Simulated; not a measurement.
# Te2Mo: levels of theory

The task, for Te2Mo: compare levels of theory; the runs are relaxing cell and atoms, single point and dielectric response.

Program: an electronic-structure code. Level of theory: DFT PBE+D3(BJ), scalar-relativistic, plane waves, PAW, and further levels as typed in the inputs. These are calculated values, not measurements.

**Measured values to compare with.**

Refinement of the X-ray pair distribution function of a ground, Te-flux-grown powder at 300 K gives a = 3.5186 Å and c = 13.9631 Å [11]. The smallest, indirect gap was measured in three ways on crystals grown by chemical vapour transport: 0.83 ± 0.05 eV from the threshold voltages of ionic-liquid-gated flakes at 270 K, 0.88 ± 0.05 eV from the extrapolated optical absorption edge at room temperature, and 0.96 ± 0.02 eV from tunnelling band onsets at 77 K [3]. The errors stand for band tails, the unknown energy of the phonon involved and sample-to-sample scatter, respectively [3]. Cooling widens the gap, which may explain part of the higher tunnelling value. Ellipsometry on exfoliated multilayers places the A exciton at 1.062 eV [10]; this is a bound state, so it lies below the direct quasiparticle gap. At 1550 nm the refractive index is about 4.84 in-plane and 3.3 out-of-plane [10], the latter being harder to determine by this technique. Photoemission from bulk-like flakes at 30–40 K gives a valence-band splitting at K of 252 meV, larger than in the monolayer and bilayer [8]. The splitting contains both spin-orbit and interlayer coupling, so a scalar-relativistic calculation is no match for it. The hole mass fitted at K along Γ–K is 1.56 m₀, about 2.5 times the value calculated in the same paper [8]; it depends on the fit range and should be used with caution.

Room-temperature Raman spectra of commercial crystals show E₂g² at 26.9, E₁g at 119.6 (edge plane only), A₁g at 173.3 and E₂g¹ at 234.0 cm⁻¹ with 632.8 nm excitation [1]. With 488 nm excitation, A₁g is at 174.47 cm⁻¹ and the high-frequency in-plane mode, there labelled E₂g², at 235.80 cm⁻¹ [2]; the two sets thus differ by 1–2 cm⁻¹. Bands at 143.3, 183.4, 201.7 and 207.4 cm⁻¹ are assigned to second-order processes at M [1] and are not zone-centre frequencies. The silent bulk modes B₂g (40.3 cm⁻¹), E₂u (117.2 cm⁻¹) and B₁u (168.9 cm⁻¹) are derived from a force-constant fit to N-layer Raman data [4]. The infrared-active E₁u mode appears at 235 cm⁻¹ in absorption spectra taken under pressure [5]. Resistivity indicates metallization at 15 GPa [6]. Muon spin rotation finds a local field that saturates at 200 mT at low temperature, read as long-range magnetic order below about 40 K [11]. A later study concludes that the host has no intrinsic magnetic order and that the signal comes from a magnetic muonium state [7]; on that reading the field does not describe the undisturbed crystal. In a few-layer film on sapphire with Te:Mo = 1.91, the Mo 3d₅/₂ and 3d₃/₂ binding energies are 227.8 and 230.9 eV, and those of Te 3d₅/₂ and 3d₃/₂ are 572.4 and 582.8 eV [9]. The separation of the two 3d₅/₂ levels, 344.7 eV [9], does not depend on the energy reference and is the safer quantity to compare.

Sources

[1] "Polarization analysis of first- and second-order Raman scattering from MoTe$_2$ single crystal" (2016, arXiv:1612.06218)
[2] "MBE growth of 2H-MoTe2 and 1T'-MoTe2 on 3D substrates" (2017, arXiv:1705.00651)
[3] "Surface transport and band gap structure of exfoliated 2H-MoTe$_2$ crystals" (2014, arXiv:1407.1219)
[4] "Unified description of the optical phonon modes in $N$-layer MoTe$_2$" (2015, arXiv:1509.02823)
[5] "Broadband infrared study of pressure-tunable Fano resonance and metallization transition in 2H-MoTe2" (2022, doi:10.1038/s41598-022-22089-0)
[6] "Superconductivity in Weyl Semimetal Candidate MoTe2" (2015, arXiv:1508.03502)
[7] "Hydrogen-impurity induced unconventional magnetism in semiconducting molybdenum ditelluride" (2022, arXiv:2206.03051)
[8] "Direct Measurement of the Electronic Structure and band gap nature of atomic-layer-thick 2H-MoTe2" (2020, arXiv:2001.05894)
[9] "Structural and Electrical Properties of MoTe$_2$ and MoSe$_2$ Grown by Molecular Beam Epitaxy" (2016, arXiv:1603.02656)
[10] "Optical Constants of Several Multilayer Transition Metal Dichalcogenides Measured by Spectroscopic Ellipsometry in the 300–1700 nm Range: High Index, Anisotropy, and Hyperbolicity" (2022, doi:10.1021/acsphotonics.2c00433)
[11] "Magnetism in Semiconducting Molybdenum Dichalcogenides" (2017, arXiv:1711.05392)

Compared below:

“Broadband infrared study of pressure-tunable Fano resonance and metallization transition in 2H-MoTe2”, 2022, pmc:9569381 quotes, for a bulk crystal of Te2Mo at 300 K: band gap 0.88 ± 0.05 eV (indirect).

“MBE growth of 2H-MoTe2 and 1T'-MoTe2 on 3D substrates”, 2017, arxiv:1705.00651 quotes, for a bulk crystal of Te2Mo: lattice constant a 3.52085 Å; lattice constant c 13.9664 Å.

The runs below are set against these values where they give the same quantity.

### Step 1. The starting structure

Symmetry: P6_3/mmc, No. 194, hexagonal system. Conventional cell: a = 3.518 Å, b = 3.518 Å, c = 13.974 Å, α = 90.00°, β = 90.00°, γ = 120.00°. Te (site symmetry 3m) is surrounded by 3 Mo at 2.72 Å. Mo (site symmetry -6m2) has 6 Te at 2.72 Å as nearest neighbours.

Coordinates:

```
CELL_PARAMETERS angstrom
3.51820 0.00000 0.00000
-1.75910 3.04685 0.00000
0.00000 0.00000 13.97360
ATOMIC_POSITIONS crystal
Te 0.33333 0.66667 0.62100
Te 0.66667 0.33333 0.12100
Te 0.33333 0.66667 0.87900
Te 0.66667 0.33333 0.37900
Mo 0.33333 0.66667 0.25000
Mo 0.66667 0.33333 0.75000
```

The structure rests on an entry of the Crystallography Open Database; cell or positions may have been set otherwise for this series.

### Step 2. Relaxing cell and atoms: Te2Mo, no spin

The input, input.yaml:

```yaml
crystal:
  lattice:
    - [3.5182, 0.0, 0.0]
    - [-1.7591, 3.0468505756, 0.0]
    - [0.0, 0.0, 13.9736]
  atoms:
    - { symbol: Te, position: [0.3333333333, 0.6666666667, 0.621] }
    - { symbol: Te, position: [0.6666666667, 0.3333333333, 0.121] }
    - { symbol: Te, position: [0.3333333333, 0.6666666667, 0.879] }
    - { symbol: Te, position: [0.6666666667, 0.3333333333, 0.379] }
    - { symbol: Mo, position: [0.3333333333, 0.6666666667, 0.25] }
    - { symbol: Mo, position: [0.6666666667, 0.3333333333, 0.75] }
scf:
  occupations: { method: fixed }
output:
  forces: true
  stress: true
  eigenvalues: true
  write_density: true
  write_potential: true
  elf: true
  volumetric_format: npy
kpoints:
  mp_grid: { grid: [12, 12, 3] }
relax:
  f_tol: 0.003
  max_steps: 80
  cell: { stress_tol: 0.03 }
hamiltonian:
  dispersion: d3bj
```

On the command line:

```bash
$ dft run input.yaml --threads 16 --pin off --max-ram 30720MiB --backend cpu --events-out ev --progress --plain --runs-dir out
```

Log:

```text
Warning: RAYON_NUM_THREADS=16 ignored (pool sized by the plan → 16); use --threads N
Engine: dft, aarch64-unknown-linux-gnu
Pseudopotentials: kind: paw
Pseudopotential: Te, paw, valence charge 16, recommended cutoff 420 eV (normal), Te.paw
Pseudopotential: Mo, paw, valence charge 14, recommended cutoff 420 eV (normal), Mo.paw
Functional definition: PBE
  parameter kappa = 0.804
  parameter beta = 0.06672455060314922
  exchange = pbe_x(kappa = kappa, mu = beta*pi^2/3)
  correlation = pbe_c(beta = beta)
Crystal: 6 atoms, lattice volume = 149.789 Å³
Basis set: ecut = 420 eV, 2909 PW (Γ), exchange–correlation on 48×48×192 points (8 copies of the dense FFT grid, shifted against one another)
Bands: 56, of which v1, the nominal top of the filled ones, is band 46 counted from 1 (45 counted from 0)
Symmetry: 24 space group operations
Space group: P63/mmc (ITA 194), of the structure as read, at distance tolerance 5.3e-5 Å
k-points: 38 of 432
Non-local potential: Te, projectors of the file, l = 0: 2, l = 1: 2, l = 2: 2, l = 3: 2
Non-local potential: Mo, projectors of the file, l = 0: 3, l = 1: 2, l = 2: 2, l = 3: 1
PAW form: soft (Blöchl's): semilocal exchange-correlation on the pseudo side does not see the compensation charge
PAW one-centre angular grid: Te, 590 points (default); XC on 64 Gauss nodes
PAW one-centre angular grid: Mo, 590 points (default); XC on 64 Gauss nodes
Initial density: superposition of atomic densities (neutral atoms: chi_scale 0, normalization atom), corrected by the library's trained network
Initial wavefunctions: pseudopotential atomic-orbital guess
Functional: x = pbe(κ = 0.804, μ = 0.2195149727645171), c = pbe(β = 0.06672455060314922)
SCF iter   1: F=—  HF=-37836.602873 eV  |F-HF|=—  |Δ(HF+E_count)|=         —  Δρ=4.19e-3  dr2=8.79e-3  ethr=1.77e-3  ⟨swp⟩=5.0  Hψ=6667  notcnv=0  defer=257
preconditioner: auto → Resta (q_TF=auto, 2.515 Å⁻¹)  ε∞=6.9  [insulator: Δε(μ)=0.767 eV  Ē_g=7.482 eV  n_scr=52 (ndim 8)  ℏωp=18.2 eV  f_vac=0.021  ε∞_Penn≈6.9]
SCF iter   2: F=—  HF=-37836.611117 eV  |F-HF|=—  |Δ(HF+E_count)|=   8.24e-3  Δρ=2.47e-3  dr2=3.04e-3  ethr=9.56e-6  ⟨swp⟩=2.5  Hψ=3256  notcnv=0  defer=304
SCF iter   3: F=—  HF=-37836.615230 eV  |F-HF|=—  |Δ(HF+E_count)|=   4.11e-3  Δρ=1.01e-3  dr2=2.76e-3  ethr=3.31e-6  ⟨swp⟩=2.0  Hψ=2698  notcnv=0  defer=304
SCF iter   4: F=—  HF=-37836.615388 eV  |F-HF|=—  |Δ(HF+E_count)|=   1.57e-4  Δρ=1.25e-4  dr2=1.92e-5  ethr=3.00e-6  ⟨swp⟩=2.0  Hψ=2506  notcnv=0  defer=304
SCF iter   5: F=—  HF=-37836.615469 eV  |F-HF|=—  |Δ(HF+E_count)|=   8.11e-5  Δρ=5.38e-5  dr2=4.73e-6  ethr=2.09e-8  ⟨swp⟩=2.1  Hψ=2868  notcnv=0  defer=200
SCF iter   6: F=—  HF=-37836.615479 eV  |F-HF|=—  |Δ(HF+E_count)|=   1.03e-5  Δρ=1.31e-5  dr2=3.21e-7  ethr=5.14e-9  ⟨swp⟩=2.0  Hψ=2699  notcnv=0  defer=205
SCF iter   7: F=-37836.615479 eV  HF=-37836.615479 eV  |F-HF|=1.75e-8  |Δ(HF+E_count)|=   3.78e-7  Δρ=4.27e-6  dr2=3.50e-8  ethr=1.09e-10  ⟨swp⟩=17.2  Hψ=16423  notcnv=0
SCF 1 converged in 7 iterations: F = -37836.615479 eV  dr2 = 3.50e-8
relax step   1: F+E_penalty+E_count = -37836.61547949 eV  Δ(F+E_penalty+E_count) = +0.000e0 eV  max|allowed force component| = 1.669e-1 eV/Å  Δτ_max = 0.0000 Å  P = -0.531 GPa  Ω = 149.789 Å³  (7 SCF iters, dr2 threshold 1.00e-7 eV, accepted)
[... from here on, the SCF cycles and remarks between the steps are left out ...]
relax step   2: F+E_penalty+E_count = -37836.41200687 eV  Δ(F+E_penalty+E_count) = +2.035e-1 eV  max|allowed force component| = 8.383e-1 eV/Å  Δτ_max = 0.1727 Å  P = +1.338 GPa  Ω = 134.872 Å³  energy of the carried Pulay correction = +3.079e-3 eV  (7 SCF iters, dr2 threshold 6.00e-7 eV, rejected (line search))
relax step   3: F+E_penalty+E_count = -37836.63715766 eV  Δ(F+E_penalty+E_count) = -2.168e-2 eV  max|allowed force component| = 3.805e-3 eV/Å  Δτ_max = 0.0373 Å  P = -0.342 GPa  Ω = 146.436 Å³  energy of the carried Pulay correction = +6.649e-4 eV  (11 SCF iters, accepted)
relax step   4: F+E_penalty+E_count = -37836.63975993 eV  Δ(F+E_penalty+E_count) = -2.602e-3 eV  max|allowed force component| = 2.305e-2 eV/Å  Δτ_max = 0.0159 Å  P = -0.059 GPa  Ω = 144.939 Å³  energy of the carried Pulay correction = +9.668e-4 eV  (6 SCF iters, dr2 threshold 6.00e-7 eV, accepted)
relax step   5: F+E_penalty+E_count = -37836.63983058 eV  Δ(F+E_penalty+E_count) = -7.065e-5 eV  max|allowed force component| = 4.804e-3 eV/Å  Δτ_max = 0.0015 Å  P = -0.015 GPa  Ω = 145.009 Å³  energy of the carried Pulay correction = +9.527e-4 eV  (5 SCF iters, dr2 threshold 6.26e-8 eV, accepted)
relax step   6: F+E_penalty+E_count = -37836.63983445 eV  Δ(F+E_penalty+E_count) = -3.871e-6 eV  max|allowed force component| = 3.537e-5 eV/Å  Δτ_max = 0.0002 Å  P = +0.000 GPa  Ω = 145.010 Å³  energy of the carried Pulay correction = +9.526e-4 eV  (4 SCF iters, dr2 threshold 3.77e-9 eV, accepted)
relax step   7: F+E_penalty+E_count = -37836.63884752 eV  Δ(F+E_penalty+E_count) = +9.869e-4 eV  max|allowed force component| = 7.920e-5 eV/Å  Δτ_max = 0.0000 Å  P = +0.002 GPa  Ω = 145.010 Å³  stress off target by 2.35e-3 GPa  SCF on the basis re-selected at this cell (its energy is not comparable with the rows above)  (7 SCF iters)
basis re-selected at this cell: Δ(F+E_penalty+E_count) = +9.869e-4 eV, ΔP = +0.001 GPa vs the last step (what re-selecting the basis moved, of the pressure what is left beyond the Pulay correction that the steps carried, after the strain that the cell walked since its last selection, with what the two solves' SCF thresholds leave and, on support functions, any second-order correction that the steps lacked; it is no measure of the basis error at this ecutwfc). This SCF's stress stands 2.35e-3 GPa from its target on what of the cell is left free (relax.cell.stress_tol is 3.00e-2 GPa) and its largest allowed force component is 7.92e-5 eV/Å (relax.f_tol is 3.00e-3 eV/Å): within both
SCF converged after 7 iterations
Free energy (F): -37836.638848 eV
Harris-Foulkes:  -37836.638848 eV  (|F-HF|=1.46e-11)
Internal energy: -37836.638848 eV  (E = F + TS)
E sigma→0 (E₀):  -37836.638848 eV
Fermi energy:    13.100813 eV
--- Per-component energies (eV) ---
  E_band       = -1092.851034
  E_kinetic    = 1610.844920
  E_local      = -6936.067849  (includes V_loc(G=0)·N_el)
  E_nonlocal   = -952.612057
  E_hartree    = 3936.799047
  E_xc         = -866.732517
  E_vxc        = -878.273235  (∫ρ·V_xc dr)
  E_paw        = -25053.936224  (= ΣΔE_a)
  E_vpaw       = -1810.340310  (= ΣTr[D̂ρ^β])
  E_aug_tail   = -0.000570  (compensation charges beyond the density's cutoff)
  E_ewald      = -9571.607848
  E_disp       = -3.325749  (pairwise vdW)
  E_smearing   = -0.000000  (= −TS)
  E_closure    = 0.000000  (closes the sum)
  Σ components = -37836.638848   (vs F -37836.638848, Δ=0.00e0)
--- Forces (eV/Å), atoms counted from 1 ---
  atom   1  Te    -0.00000000    -0.00000000    -0.00007920
  atom   2  Te     0.00000000     0.00000000    -0.00007920
  atom   3  Te    -0.00000000    -0.00000000     0.00007920
  atom   4  Te    -0.00000000     0.00000000     0.00007920
  atom   5  Mo     0.00000000    -0.00000000     0.00000000
  atom   6  Mo     0.00000000     0.00000000     0.00000000
  max |Σ_I F_I| component: 8.10e-18 eV/Å
--- Stress (GPa, compression-positive) ---
        0.001233      -0.000000       0.000000
        0.000000       0.001233       0.000000
        0.000000       0.000000       0.002353
  P = ⅓ Tr σ = 0.0016 GPa (0.016 kbar)
--- Band table (eV; the first three rows and the last of 38) ---
  k-point 0: bands = ["-47.7486", "-47.7486", "-23.6791", "-23.6791", "-23.6784", "-23.6784", "-23.6682", "-23.6682", "-23.6678", "-23.6678", "-23.6158", "-23.6158", "-23.6130", "-23.6130", "-23.6055", "-23.6055", "-23.6030", "-23.6030", "-23.5962", "-23.5942", "-23.5879", "-23.5860", "-21.9221", "-21.9221", "-21.7587", "-21.7587", "-21.7587", "-21.7587", "-0.1217", "0.3251", "0.6735", "1.3530", "6.9803", "8.5494", "9.7156", "11.2770", "11.2770", "11.2986", "11.2986", "11.9155", "12.0461", "12.0461", "12.0951", "12.0951", "12.9238", "13.1008", "15.9701", "15.9701", "16.1538", "16.1538", "16.1613", "16.1613", "16.5060", "16.5060", "18.9402", "19.3649"]
[... 3 lines left out ...]
--- Relaxed structure (6 steps of the walk, 5 accepted, 1 SCFs on fresh bases) ---
  F+E_penalty+E_count = -37836.63884752 eV   max|allowed force component| = 7.920e-5 eV/Å   (the final SCF, on the basis selected at the relaxed cell)
  cell:  # Å, volume = 145.0095 Å³
    - [3.496623446977896, -1.661268361286328e-37, 0.0]
    - [-1.748311723488948, 3.028164732551168, 0.0]
    - [0.0, 0.0, 13.695191747377907]
  atoms:
    - { symbol: Te, position: [0.33333333333333326, 0.6666666666666665, 0.6173177810820644] }
    - { symbol: Te, position: [0.6666666666666665, 0.33333333333333326, 0.11731778108206427] }
    - { symbol: Te, position: [0.33333333333333326, 0.6666666666666665, 0.8826822189179359] }
    - { symbol: Te, position: [0.6666666666666665, 0.33333333333333326, 0.38268221891793575] }
    - { symbol: Mo, position: [0.33333333333333326, 0.6666666666666665, 0.25] }
    - { symbol: Mo, position: [0.6666666666666665, 0.33333333333333326, 0.75] }
```

Wall time 13 s (16 threads of Arm Neoverse V2, shared host); peak memory 1.2 GiB.

Step by step:

```
step  E - E(step 1) (eV/cell)  largest force component (eV/Å)  pressure (GPa)  volume (Å³)
   1                   0.0000                          0.1669           -0.53       149.79
   2                   0.2035                          0.8383            1.34       134.87
   3                  -0.0217                          0.0038           -0.34       146.44
   4                  -0.0243                          0.0231           -0.06       144.94
   5                  -0.0244                          0.0048           -0.02       145.01
   6                  -0.0244                          0.0000            0.00       145.01
   7                  -0.0234                          0.0001            0.00       145.01
```

Step 1 is the start. Step 7 repeats the geometry before it on a plane-wave basis chosen anew for that cell, so its energy need not be comparable with the rows above. Step 2 was tried and not accepted.

|  | before | after | change |
| --- | --- | --- | --- |
| a (Å) | 3.518 | 3.497 | -0.6 % |
| b (Å) | 3.518 | 3.497 | -0.6 % |
| c (Å) | 13.974 | 13.695 | -2.0 % |
| volume (Å³/atom) | 24.96 | 24.17 | -3.2 % |
| shortest distance (Å) | 2.716 | 2.716 | 0.0 % |
| space group (0.01 Å) | P6_3/mmc | P6_3/mmc | same |

The run keeps the 24 symmetry operations of the start, so it could not have lowered the symmetry.

Density in a lattice plane of the grid's cell (edges 3.50 and 13.70 Å, at 0.333 of the third edge), which holds Te and Mo.

Ten even steps from ' ' (0.05 e/Å³) to '@' (14.04 e/Å³):
```
            
            
            
        ::  
      ::==::
        ::  
            
            
            
            
            
      ::@@::
      ..++..
            
            
            
      ..++..
      ::@@::
            
            
```
Columns run along the first of these edges and rows up along the second, over one cell in 6 and 20 even steps from the bottom left corner. Atoms in the plane (fractional): Te at (0.67, 0.12), Te at (0.67, 0.38), Mo at (0.67, 0.75).

ELF in the same plane.

Ten even steps from '0' (0.02) to '9' (0.74):
```
696101
777414
767424
363595
242939
363585
767424
777414
696101
111363
606888
727303
737404
313656
232222
313757
737404
727303
606878
010363
```
Columns run along the first of these edges and rows up along the second, over one cell in 6 and 20 even steps from the bottom left corner. Atoms in the plane (fractional): Te at (0.67, 0.12), Te at (0.67, 0.38), Mo at (0.67, 0.75).

Both are smooth fields of the valence electrons: close to the nuclei they are not physical.

Maxima of ELF outside the ion cores: 0.77 beside Te, off the lines to its neighbours, 1.3 Å from Te; 0.64 on the Te–Mo line, 1.2 Å from Te.

[end of part 1 of 4]
